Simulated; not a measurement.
# BN: relaxation and set-up runs

Aim: relax BN, then run the references that a scan would need.

Method: DFT PBE+D3(BJ), scalar-relativistic, plane waves, PAW.

## 1. The structure to begin with

Symmetry: R3m, No. 160, trigonal system. Conventional cell: a = 2.502 Å, b = 2.502 Å, c = 10.119 Å, α = 90.00°, β = 90.00°, γ = 120.00°. B (site symmetry 3m) has 3 N at 1.44 Å as nearest neighbours. N (site symmetry 3m) has 3 B at 1.44 Å as nearest neighbours.

Structure file:

```xyz
2
Lattice="1.2511 0.7223 3.3729 -1.2511 0.7223 3.3729 0.0000 -1.4447 3.3729" Properties=species:S:1:pos:R:3 pbc="T T T"
B     0.0000    0.0000   10.1155
N     0.0000    0.0000    3.3672
```

Source of the structure: the Materials Project (structure only).

## 2. Probe: one point at the start

Contents of input.yaml:

```yaml
crystal:
  lattice:
    - [1.2511217832, 0.7223354983, 3.3729344033]
    - [-1.2511217832, 0.7223354983, 3.3729344033]
    - [0.0, -1.4446709967, 3.3729344033]
  atoms:
    - { symbol: B, position: [0.9996712, 0.9996712, 0.9996712] }
    - { symbol: "N", position: [0.3327618, 0.3327618, 0.3327618] }
basis:
  ecutwfc: 420
kpoints:
  mp_grid: { grid: [9, 9, 9] }
hamiltonian:
  xc: pbe
  pseudopotentials: { kind: paw, paw: { folder: soft_1 } }
  dispersion: d3bj
scf:
  occupations: { method: gaussian, width: 0.1 }
output:
  forces: true
  stress: true
  eigenvalues: true
```

Launch:

```bash
> dft run input.yaml --threads 4 --pin off --max-ram 8192MiB --backend cpu --events-out ev --progress --plain --runs-dir out
```

What it wrote (excerpt; [...] marks lines left out):

```text
Warning: RAYON_NUM_THREADS=4 ignored (pool sized by the plan → 4); use --threads N
[...]
Pseudopotentials: kind: paw
Pseudopotential: B, paw, valence charge 3, recommended cutoff 420 eV (normal), <dir>
Pseudopotential: N, paw, valence charge 5, recommended cutoff 420 eV (normal), <dir>
Functional definition: PBE
[...]
Crystal: 2 atoms, lattice volume = 18.289 Å³
Basis set: ecut = 420 eV, 359 PW (Γ), FFT grids on a1−a3, a2−a3, a3, exchange–correlation on 36×36×50 points (8 copies of the dense FFT grid, shifted against one another)
Bands: 8, of which v1, the nominal top of the filled ones, is band 4 counted from 1 (3 counted from 0)
Symmetry: 6 space group operations
[...]
SCF iter   8: F=-542.692852 eV  HF=-542.692852 eV  |F-HF|=1.16e-10  |Δ(HF+E_count)|=   5.01e-9  Δρ=1.08e-6  dr2=2.28e-10  ethr=5.53e-11  ⟨swp⟩=1.6  Hψ=2131  notcnv=0
[...]
SCF converged after 8 iterations
Free energy (F): -542.692852 eV
[...]
E sigma→0 (E₀):  -542.692852 eV
Fermi energy:    6.753683 eV
[...]
--- Forces (eV/Å), atoms counted from 1 ---
  atom   1  B      0.00000000     0.00000000    -0.00331719
  atom   2  N      0.00000000    -0.00000000     0.00335748
[...]
--- Stress (GPa, compression-positive) ---
        1.454663       0.000000      -0.000000
        0.000000       1.454663       0.000000
        0.000000       0.000000      -0.618539
  P = ⅓ Tr σ = 0.7636 GPa (7.636 kbar)
--- Band table (eV; the first three rows and the last of 85) ---
  k-point 0: bands = ["-13.2092", "0.3838", "3.2783", "3.2783", "9.7340", "16.2694", "16.2694", "17.6968"]
[...]
```

Run time: 0.24 s. Hardware: 4 threads of AMD EPYC 9R45 (Zen 5), shared host; peak memory 0.34 GiB.

Read-out: pressure 0.8 GPa, largest force 0.00 eV/Å, gap on this mesh 4.38 eV. The gap decides the next run's mesh: 12×12×12 points and a smearing of 0.02 eV.

(Part 1 of 3 ends here.)
